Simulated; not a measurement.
# C: how settings move the results, part 3 of 4

Aim, for C: relax the cell with several choices of k mesh.

DFT r2SCAN, scalar-relativistic, plane waves, PAW. Earlier steps stand in the parts before.

**5. Relaxation, k mesh: 6×6×2**

Input file input.yaml:

```yaml
crystal:
  lattice:
    - [1.22804797, -2.12706182, 0.0]
    - [1.22804797, 2.12706182, 0.0]
    - [0.0, 0.0, 7.17326776]
  atoms:
    - { symbol: C, position: [0.08337946, 0.91662054, 0.7531376] }
    - { symbol: C, position: [0.58337946, 0.41662054, 0.2468624] }
    - { symbol: C, position: [0.91662054, 0.08337946, 0.2468624] }
    - { symbol: C, position: [0.41662054, 0.58337946, 0.7531376] }
basis:
  ecutwfc: 500
kpoints:
  mp_grid: { grid: [6, 6, 2] }
hamiltonian:
  xc: r2scan
scf:
  occupations: { method: gaussian, width: 0.1 }
output:
  forces: true
  stress: true
  eigenvalues: true
relax:
  adjacent_minimum: "off"
  f_tol: 0.01
  max_steps: 60
  cell: { stress_tol: 0.05 }
```

The run is started by

```console
$ dft run input.yaml --threads 1 --pin off --max-ram 2560MiB --backend cpu --events-out ev --progress --plain --runs-dir out
```

Log:

```text
Warning: RAYON_NUM_THREADS=1 ignored (pool sized by the plan → 1); use --threads N
Engine: dft, x86_64-unknown-linux-gnu
Pseudopotentials: kind: paw
Pseudopotential: C, paw, valence charge 4, recommended cutoff 500 eV (meta_gga), C.paw
Functional definition: r2SCAN
  parameter k0 = 0.174
  parameter k1 = 0.065
  parameter a1 = 4.9479
  exchange = r2scan_x(k0 = k0, k1 = k1, a1 = a1)
  correlation = r2scan_c
Crystal: 4 atoms, lattice volume = 37.475 Å³
Basis set: ecut = 500 eV, 957 PW (Γ), exchange–correlation on 72×72×216 points (64 copies of the dense FFT grid, shifted against one another)
Bands: 12, of which v1, the nominal top of the filled ones, is band 8 counted from 1 (7 counted from 0)
Symmetry: 8 space group operations
Space group: Cmme (ITA 67), of the structure as read, at distance tolerance 3.3e-5 Å
k-points: 26 of 72
Non-local potential: C, projectors of the file, l = 0: 2, l = 1: 2, l = 2: 1
PAW form: soft (Blöchl's): semilocal exchange-correlation on the pseudo side does not see the compensation charge
PAW frozen core: C, regenerated for the run's functional (the file was generated under x = pbe(κ = 0.804, μ = 0.2195149727645171), c = pbe(β = 0.06672455060314922))
PAW one-centre angular grid: C, 302 points (default); XC on 239 of its mesh's 2573 points in the sphere
Initial density: superposition of atomic densities (neutral atoms: chi_scale 0, normalization atom), corrected by the library's trained network
Initial wavefunctions: pseudopotential atomic-orbital guess
Functional: x = r2scan, c = r2scan; τ floored in thin density (d = 2e-4 eV/Å³)
SCF iter   1: F=—  HF=-1006.506418 eV  |F-HF|=—  |Δ(HF+E_count)|=         —  Δρ=7.48e-3  dr2=5.79e-3  dr2_τ=8.26e-1  ethr=1.77e-3  ⟨swp⟩=5.6  Hψ=1754  notcnv=0
preconditioner: auto → LDOS  [metal: Δε(μ)=0.025 eV  Ē_g=16.545 eV  σ=0.100 eV  W_gap=0.14  n_scr=4 (ndim 8)  ℏωp=24.3 eV  f_vac=0.058  D(μ)=1.22/eV (n_scr^D=4)  β→1.0]
SCF iter   2: F=—  HF=-1006.582455 eV  |F-HF|=—  |Δ(HF+E_count)|=   7.60e-2  Δρ=1.28e-3  dr2=3.15e-4  dr2_τ=1.58e-5  ethr=3.62e-5  ⟨swp⟩=2.0  Hψ=832  notcnv=0
SCF iter   3: F=—  HF=-1006.582498 eV  |F-HF|=—  |Δ(HF+E_count)|=   4.30e-5  Δρ=3.16e-4  dr2=1.60e-5  dr2_τ=5.47e-6  ethr=1.97e-6  ⟨swp⟩=2.4  Hψ=551  notcnv=0
SCF iter   4: F=—  HF=-1006.582518 eV  |F-HF|=—  |Δ(HF+E_count)|=   2.01e-5  Δρ=6.62e-5  dr2=2.03e-6  dr2_τ=6.90e-8  ethr=9.99e-8  ⟨swp⟩=2.6  Hψ=535  notcnv=0
SCF iter   5: F=—  HF=-1006.582519 eV  |F-HF|=—  |Δ(HF+E_count)|=   7.58e-7  Δρ=2.77e-5  dr2=3.65e-7  dr2_τ=1.26e-8  ethr=1.27e-8  ⟨swp⟩=3.0  Hψ=542  notcnv=0
SCF iter   6: F=-1006.582519 eV  HF=-1006.582519 eV  |F-HF|=1.32e-9  |Δ(HF+E_count)|=   4.41e-8  Δρ=7.07e-6  dr2=1.29e-8  dr2_τ=6.16e-10  ethr=6.25e-10  ⟨swp⟩=6.2  Hψ=1595  notcnv=0
SCF 1 converged in 6 iterations: F = -1006.582519 eV  dr2 = 1.29e-8
relax step   1: F+E_penalty+E_count = -1006.58251865 eV  Δ(F+E_penalty+E_count) = +0.000e0 eV  max|allowed force component| = 1.614e-2 eV/Å  Δτ_max = 0.0000 Å  P = +0.086 GPa  Ω = 37.475 Å³  (6 SCF iters, dr2 threshold 1.00e-7 eV, accepted)
Crystal: 4 atoms, lattice volume = 36.917 Å³
Basis set: ecut = 500 eV, 955 PW (Γ), exchange–correlation on 72×72×216 points (64 copies of the dense FFT grid, shifted against one another)
Initial density: handed on by an earlier stage of this run
Initial wavefunctions: those handed on with the density
iter 1 solved again at ethr=3.36e-4 eV; its pass at ethr=3.10e-3 eV (dr2=5.38e-2 eV) is discarded
SCF iter   1: F=—  HF=-1006.571717 eV  |F-HF|=—  |Δ(HF+E_count)|=         —  Δρ=1.36e-2  dr2=5.45e-2  dr2_τ=6.44e-2  ethr=3.36e-4  ⟨swp⟩=1.0  Hψ=2565  notcnv=0
preconditioner: auto → LDOS  [metal: Δε(μ)=0.080 eV  Ē_g=16.612 eV  σ=0.100 eV  W_gap=0.43  n_scr=4 (ndim 8)  ℏωp=24.4 eV  f_vac=0.051  D(μ)=0.72/eV (n_scr^D=4)  β→1.0]
SCF iter   2: F=—  HF=-1006.592482 eV  |F-HF|=—  |Δ(HF+E_count)|=   2.08e-2  Δρ=5.64e-3  dr2=2.81e-2  dr2_τ=7.10e-4  ethr=3.36e-4  ⟨swp⟩=2.2  Hψ=589  notcnv=0
SCF iter   3: F=—  HF=-1006.585445 eV  |F-HF|=—  |Δ(HF+E_count)|=   7.04e-3  Δρ=8.08e-4  dr2=8.18e-5  dr2_τ=1.07e-5  ethr=1.75e-4  ⟨swp⟩=2.0  Hψ=498  notcnv=0
SCF iter   4: F=—  HF=-1006.585569 eV  |F-HF|=—  |Δ(HF+E_count)|=   1.24e-4  Δρ=8.82e-5  dr2=3.83e-6  dr2_τ=3.04e-7  ethr=5.12e-7  ⟨swp⟩=2.2  Hψ=526  notcnv=0
SCF iter   5: F=-1006.585570 eV  HF=-1006.585569 eV  |F-HF|=1.32e-7  |Δ(HF+E_count)|=   4.00e-7  Δρ=1.75e-5  dr2=1.01e-7  dr2_τ=1.31e-8  ethr=2.50e-9  ⟨swp⟩=7.3  Hψ=1851  notcnv=0
SCF 2 converged in 5 iterations: F = -1006.585570 eV  dr2 = 1.01e-7
relax step   2: F+E_penalty+E_count = -1006.58556959 eV  Δ(F+E_penalty+E_count) = -3.051e-3 eV  max|allowed force component| = 8.387e-3 eV/Å  Δτ_max = 0.0390 Å  P = -0.067 GPa  Ω = 36.917 Å³  energy of the carried Pulay correction = +1.918e-4 eV  (5 SCF iters, dr2 threshold 4.00e-7 eV, accepted)
Crystal: 4 atoms, lattice volume = 36.304 Å³
Basis set: ecut = 500 eV, 943 PW (Γ), exchange–correlation on 72×72×216 points (64 copies of the dense FFT grid, shifted against one another)
iter 1 solved again at ethr=3.48e-4 eV; its pass at ethr=3.10e-3 eV (dr2=5.56e-2 eV) is discarded
SCF iter   1: F=—  HF=-1006.570864 eV  |F-HF|=—  |Δ(HF+E_count)|=         —  Δρ=1.41e-2  dr2=5.65e-2  dr2_τ=6.75e-2  ethr=3.48e-4  ⟨swp⟩=1.0  Hψ=2580  notcnv=0
preconditioner: auto → LDOS  [insulator: Δε(μ)=0.143 eV  Ē_g=16.643 eV  σ=0.100 eV  W_gap=0.69  n_scr=4 (ndim 8)  ℏωp=24.7 eV  f_vac=0.059  D(μ)=0.40/eV (n_scr^D=2)  ε∞_Penn≈3.2  β→1.0]
SCF iter   2: F=—  HF=-1006.598887 eV  |F-HF|=—  |Δ(HF+E_count)|=   2.80e-2  Δρ=6.59e-3  dr2=4.96e-2  dr2_τ=8.37e-4  ethr=3.48e-4  ⟨swp⟩=2.5  Hψ=628  notcnv=0
SCF iter   3: F=—  HF=-1006.584817 eV  |F-HF|=—  |Δ(HF+E_count)|=   1.41e-2  Δρ=1.14e-3  dr2=2.36e-4  dr2_τ=1.92e-5  ethr=3.10e-4  ⟨swp⟩=2.0  Hψ=520  notcnv=0
SCF iter   4: F=—  HF=-1006.584964 eV  |F-HF|=—  |Δ(HF+E_count)|=   1.47e-4  Δρ=1.46e-4  dr2=4.11e-6  dr2_τ=5.52e-7  ethr=1.47e-6  ⟨swp⟩=2.5  Hψ=534  notcnv=0
SCF iter   5: F=-1006.584967 eV  HF=-1006.584967 eV  |F-HF|=1.39e-7  |Δ(HF+E_count)|=   2.65e-6  Δρ=2.03e-5  dr2=5.53e-8  dr2_τ=1.39e-8  ethr=2.32e-9  ⟨swp⟩=7.3  Hψ=1843  notcnv=0
SCF 3 converged in 5 iterations: F = -1006.584967 eV  dr2 = 5.53e-8
relax step   3: F+E_penalty+E_count = -1006.58496674 eV  Δ(F+E_penalty+E_count) = +6.028e-4 eV  max|allowed force component| = 1.952e-2 eV/Å  Δτ_max = 0.0405 Å  P = +0.016 GPa  Ω = 36.304 Å³  energy of the carried Pulay correction = +4.056e-4 eV  (5 SCF iters, dr2 threshold 3.71e-7 eV, rejected (line search))
Crystal: 4 atoms, lattice volume = 36.609 Å³
iter 1 solved again at ethr=5.24e-4 eV; its pass at ethr=3.10e-3 eV (dr2=8.38e-2 eV) is discarded
SCF iter   1: F=—  HF=-1006.550127 eV  |F-HF|=—  |Δ(HF+E_count)|=         —  Δρ=1.65e-2  dr2=8.45e-2  dr2_τ=9.33e-2  ethr=5.24e-4  ⟨swp⟩=1.0  Hψ=2526  notcnv=0
preconditioner: auto → LDOS  [metal: Δε(μ)=0.061 eV  Ē_g=16.588 eV  σ=0.100 eV  W_gap=0.33  n_scr=4 (ndim 8)  ℏωp=24.5 eV  f_vac=0.038  D(μ)=0.88/eV (n_scr^D=4)  β→1.0]
SCF iter   2: F=—  HF=-1006.595744 eV  |F-HF|=—  |Δ(HF+E_count)|=   4.56e-2  Δρ=6.90e-3  dr2=4.02e-2  dr2_τ=1.04e-3  ethr=5.24e-4  ⟨swp⟩=2.8  Hψ=649  notcnv=0
SCF iter   3: F=—  HF=-1006.586053 eV  |F-HF|=—  |Δ(HF+E_count)|=   9.69e-3  Δρ=9.62e-4  dr2=1.28e-4  dr2_τ=8.13e-6  ethr=2.51e-4  ⟨swp⟩=2.0  Hψ=522  notcnv=0
SCF iter   4: F=—  HF=-1006.586196 eV  |F-HF|=—  |Δ(HF+E_count)|=   1.42e-4  Δρ=9.98e-5  dr2=1.71e-6  dr2_τ=4.54e-7  ethr=8.00e-7  ⟨swp⟩=2.2  Hψ=527  notcnv=0
SCF iter   5: F=—  HF=-1006.586199 eV  |F-HF|=—  |Δ(HF+E_count)|=   3.60e-6  Δρ=1.70e-5  dr2=1.37e-7  dr2_τ=6.75e-9  ethr=1.07e-8  ⟨swp⟩=2.1  Hψ=515  notcnv=0
SCF iter   6: F=—  HF=-1006.586199 eV  |F-HF|=—  |Δ(HF+E_count)|=   6.11e-8  Δρ=3.49e-6  dr2=3.75e-9  dr2_τ=3.68e-10  ethr=8.59e-10  ⟨swp⟩=2.4  Hψ=522  notcnv=0
SCF iter   7: F=-1006.586199 eV  HF=-1006.586199 eV  |F-HF|=2.48e-11  |Δ(HF+E_count)|=   3.93e-9  Δρ=3.18e-7  dr2=2.31e-11  dr2_τ=2.82e-12  ethr=1.00e-12  ⟨swp⟩=4.2  Hψ=1518  notcnv=0
SCF 4 converged in 7 iterations: F = -1006.586199 eV  dr2 = 2.31e-11
relax step   4: F+E_penalty+E_count = -1006.58619929 eV  Δ(F+E_penalty+E_count) = -6.297e-4 eV  max|allowed force component| = 2.133e-3 eV/Å  Δτ_max = 0.0076 Å  P = -0.052 GPa  Ω = 36.609 Å³  energy of the carried Pulay correction = +2.987e-4 eV  (7 SCF iters, accepted)
Crystal: 4 atoms, lattice volume = 36.302 Å³
iter 1 solved again at ethr=5.32e-6 eV; its pass at ethr=3.10e-3 eV (dr2=8.52e-4 eV) is discarded
SCF iter   1: F=—  HF=-1006.584853 eV  |F-HF|=—  |Δ(HF+E_count)|=         —  Δρ=1.18e-3  dr2=6.33e-4  dr2_τ=5.38e-4  ethr=5.32e-6  ⟨swp⟩=2.2  Hψ=2441  notcnv=0
preconditioner: auto → LDOS  [metal: Δε(μ)=0.069 eV  Ē_g=16.632 eV  σ=0.100 eV  W_gap=0.38  n_scr=4 (ndim 8)  ℏωp=24.7 eV  f_vac=0.025  D(μ)=0.80/eV (n_scr^D=4)  β→1.0]
SCF iter   2: F=—  HF=-1006.586456 eV  |F-HF|=—  |Δ(HF+E_count)|=   1.60e-3  Δρ=4.11e-4  dr2=5.12e-5  dr2_τ=9.04e-6  ethr=3.96e-6  ⟨swp⟩=2.0  Hψ=538  notcnv=0
SCF iter   3: F=—  HF=-1006.586488 eV  |F-HF|=—  |Δ(HF+E_count)|=   3.17e-5  Δρ=1.22e-4  dr2=9.60e-6  dr2_τ=3.36e-7  ethr=3.20e-7  ⟨swp⟩=2.6  Hψ=506  notcnv=0
SCF iter   4: F=—  HF=-1006.586489 eV  |F-HF|=—  |Δ(HF+E_count)|=   1.16e-6  Δρ=4.63e-5  dr2=1.15e-6  dr2_τ=2.24e-8  ethr=6.00e-8  ⟨swp⟩=2.5  Hψ=441  notcnv=0
SCF iter   5: F=-1006.586489 eV  HF=-1006.586489 eV  |F-HF|=3.72e-8  |Δ(HF+E_count)|=   3.70e-7  Δρ=1.09e-5  dr2=6.60e-8  dr2_τ=7.61e-10  ethr=6.79e-10  ⟨swp⟩=3.2  Hψ=1376  notcnv=0
SCF 5 converged in 5 iterations: F = -1006.586489 eV  dr2 = 6.60e-8
relax step   5: F+E_penalty+E_count = -1006.58648874 eV  Δ(F+E_penalty+E_count) = -2.895e-4 eV  max|allowed force component| = 2.567e-3 eV/Å  Δτ_max = 0.0016 Å  P = -0.005 GPa  Ω = 36.302 Å³  energy of the carried Pulay correction = +4.062e-4 eV  (5 SCF iters, dr2 threshold 1.09e-7 eV, accepted)
Initial wavefunctions: pseudopotential atomic-orbital guess (no wavefunctions were taken with the density)
iter 1 solved again at ethr=1.38e-7 eV; its pass at ethr=3.10e-3 eV (dr2=2.21e-5 eV) is discarded
SCF iter   1: F=—  HF=-1006.586241 eV  |F-HF|=—  |Δ(HF+E_count)|=         —  Δρ=4.80e-5  dr2=1.47e-7  dr2_τ=2.22e-7  ethr=1.38e-7  ⟨swp⟩=4.0  Hψ=2703  notcnv=0
preconditioner: auto → LDOS  [metal: Δε(μ)=0.069 eV  Ē_g=16.613 eV  σ=0.100 eV  W_gap=0.38  n_scr=4 (ndim 8)  ℏωp=24.7 eV  f_vac=0.029  D(μ)=0.80/eV (n_scr^D=4)  β→1.0]
SCF iter   2: F=—  HF=-1006.586241 eV  |F-HF|=—  |Δ(HF+E_count)|=   3.23e-7  Δρ=5.48e-6  dr2=6.85e-9  dr2_τ=1.72e-9  ethr=9.16e-10  ⟨swp⟩=2.1  Hψ=534  notcnv=0
SCF iter   3: F=—  HF=-1006.586241 eV  |F-HF|=—  |Δ(HF+E_count)|=   2.12e-9  Δρ=1.09e-6  dr2=8.03e-10  dr2_τ=2.96e-11  ethr=4.28e-11  ⟨swp⟩=2.2  Hψ=496  notcnv=0
SCF iter   4: F=—  HF=-1006.586241 eV  |F-HF|=—  |Δ(HF+E_count)|=  2.84e-12  Δρ=3.14e-7  dr2=5.16e-11  dr2_τ=2.27e-12  ethr=5.02e-12  ⟨swp⟩=2.1  Hψ=440  notcnv=0
SCF iter   5: F=-1006.586241 eV  HF=-1006.586241 eV  |F-HF|=2.39e-12  |Δ(HF+E_count)|=  1.02e-12  Δρ=8.65e-8  dr2=2.47e-12  dr2_τ=2.34e-13  ethr=1.00e-12  ⟨swp⟩=5.2  Hψ=1155  notcnv=0
SCF 6 converged in 5 iterations: F = -1006.586241 eV  dr2 = 2.47e-12
relax step   6: F+E_penalty+E_count = -1006.58624067 eV  Δ(F+E_penalty+E_count) = +2.481e-4 eV  max|allowed force component| = 2.504e-3 eV/Å  Δτ_max = 0.0000 Å  P = +0.005 GPa  Ω = 36.302 Å³  stress off target by 1.24e-2 GPa  SCF on the basis re-selected at this cell (its energy is not comparable with the rows above)  (5 SCF iters)
basis re-selected at this cell: Δ(F+E_penalty+E_count) = +2.481e-4 eV, ΔP = +0.010 GPa vs the last step (what re-selecting the basis moved, of the pressure what is left beyond the Pulay correction that the steps carried, after the strain that the cell walked since its last selection, with what the two solves' SCF thresholds leave and, on support functions, any second-order correction that the steps lacked; it is no measure of the basis error at this ecutwfc). This SCF's stress stands 1.24e-2 GPa from its target on what of the cell is left free (relax.cell.stress_tol is 5.00e-2 GPa) and its largest allowed force component is 2.50e-3 eV/Å (relax.f_tol is 1.00e-2 eV/Å): within both
SCF converged after 5 iterations
Free energy (F): -1006.586241 eV
Harris-Foulkes:  -1006.586241 eV  (|F-HF|=2.39e-12)
Internal energy: -1006.582252 eV  (E = F + TS)
E sigma→0 (E₀):  -1006.584246 eV
Entropy (-TS):   -0.003989 eV (-0.997 meV/atom)
Fermi energy:    6.637836 eV
--- Per-component energies (eV) ---
  E_band       = -49.852175
  E_kinetic    = 363.466179
  E_local      = -649.903234  (includes V_loc(G=0)·N_el)
  E_nonlocal   = 107.769515
  E_hartree    = 201.375831
  E_xc         = -188.839710
  E_vxc        = -261.562042  (∫ρ·V_xc dr)
  E_paw        = -403.508179  (= ΣΔE_a)
  E_vpaw       = -27.006464  (= ΣTr[D̂ρ^β])
  E_aug_tail   = 0.000021  (compensation charges beyond the density's cutoff)
  E_vtau       = 14.632222  (kinetic-family band-sum trace: ∫τ·v_τ [+ j·A + Jᵃ·Aᵃ] dr)
  E_ewald      = -436.843580
  E_core_change = -0.099095  (= ΣΔE_core)
  E_smearing   = -0.003989  (= −TS)
  E_closure    = 0.000000  (closes the sum)
  Σ components = -1006.586241   (vs F -1006.586241, Δ=0.00e0)
--- Forces (eV/Å), atoms counted from 1 ---
  atom   1  C      0.00000000    -0.00250352     0.00112830
  atom   2  C      0.00000000    -0.00250352    -0.00112830
  atom   3  C     -0.00000000     0.00250352    -0.00112830
  atom   4  C     -0.00000000     0.00250352     0.00112830
  max |Σ_I F_I| component: 2.17e-19 eV/Å
--- Stress (GPa, compression-positive) ---
        0.012448      -0.000000      -0.000000
       -0.000000       0.000000       0.000000
       -0.000000       0.000000       0.002502
  P = ⅓ Tr σ = 0.0050 GPa (0.050 kbar)
--- Band table (eV; the first three rows and the last of 26) ---
  k-point 0: bands = ["-14.3104", "-14.0780", "-2.2749", "-0.5645", "3.3875", "3.4075", "3.4154", "3.4167", "10.7551", "15.3511", "15.3960", "15.4222"]
  k-point 1: bands = ["-14.2240", "-14.1700", "-1.6217", "-1.3700", "3.3972", "3.4057", "3.4107", "3.4135", "12.9741", "13.5852", "15.3819", "15.4033"]
  k-point 2: bands = ["-13.6114", "-13.3882", "-1.4298", "0.2355", "0.9136", "0.9659", "2.2036", "2.2037", "11.5986", "15.4008", "15.4653", "16.6137"]
  k-point 25: bands = ["-8.6883", "-8.6450", "-7.4606", "-7.4281", "-0.2159", "-0.2037", "4.0127", "4.2270", "8.3168", "8.5018", "14.3321", "14.4038"]
--- Relaxed structure (5 steps of the walk, 4 accepted, 1 SCFs on fresh bases) ---
  F+E_penalty+E_count = -1006.58624067 eV   max|allowed force component| = 2.504e-3 eV/Å   (the final SCF, on the basis selected at the relaxed cell)
  cell:  # Å, volume = 36.3024 Å³
    - [1.2291244447270295, -2.126565605461275, 2.261647821204926e-33]
    - [1.2291244447270295, 2.126565605461275, 2.261647719052682e-33]
    - [1.3210725826891633e-32, -1.7224826049454006e-40, 6.944334049986486]
  atoms:
    - { symbol: C, position: [0.08330894211757783, 0.9166910578824221, 0.7572961417728777] }
    - { symbol: C, position: [0.5833089421175779, 0.4166910578824221, 0.2427038582271224] }
    - { symbol: C, position: [0.9166910578824221, 0.08330894211757783, 0.2427038582271224] }
    - { symbol: C, position: [0.4166910578824221, 0.5833089421175779, 0.7572961417728777] }
```

Wall time 25 s (1 thread of Intel Xeon at 2.50GHz (Skylake/Cascade Lake), shared host); peak memory 0.39 GiB.

Relaxation path:

```csv
step,E - E(step 1) (eV/cell),largest force component (eV/Å),pressure (GPa),volume (Å³)
1,0.0000,0.0161,0.09,37.48
2,-0.0031,0.0084,-0.07,36.92
3,-0.0024,0.0195,0.02,36.30
4,-0.0037,0.0021,-0.05,36.61
5,-0.0040,0.0026,0.00,36.30
6,-0.0037,0.0025,0.00,36.30
```

Step 1 is the start. Step 6 repeats the geometry before it on a plane-wave basis chosen anew for that cell, so its energy need not be comparable with the rows above. Step 3 was tried and not accepted.

Lengths and angles in the start's conventional setting:

|  | before | after | change |
| --- | --- | --- | --- |
| a (Å) | 2.456 | 2.458 | +0.1 % |
| b (Å) | 4.254 | 4.253 | 0.0 % |
| c (Å) | 7.173 | 6.944 | -3.2 % |
| volume (Å³/atom) | 9.37 | 9.08 | -3.1 % |
| shortest distance (Å) | 1.418 | 1.418 | 0.0 % |
| space group (0.01 Å) | Cmme | Cmme | same |

Forces and stress were held to the start's 8 operations: a distortion of lower symmetry was not tested.

This run gives -251.6461 eV/atom at zero smearing, volume 9.08 Å³/atom and a gap of 0.07 eV on the mesh.

(Part 3 of 4 ends here.)
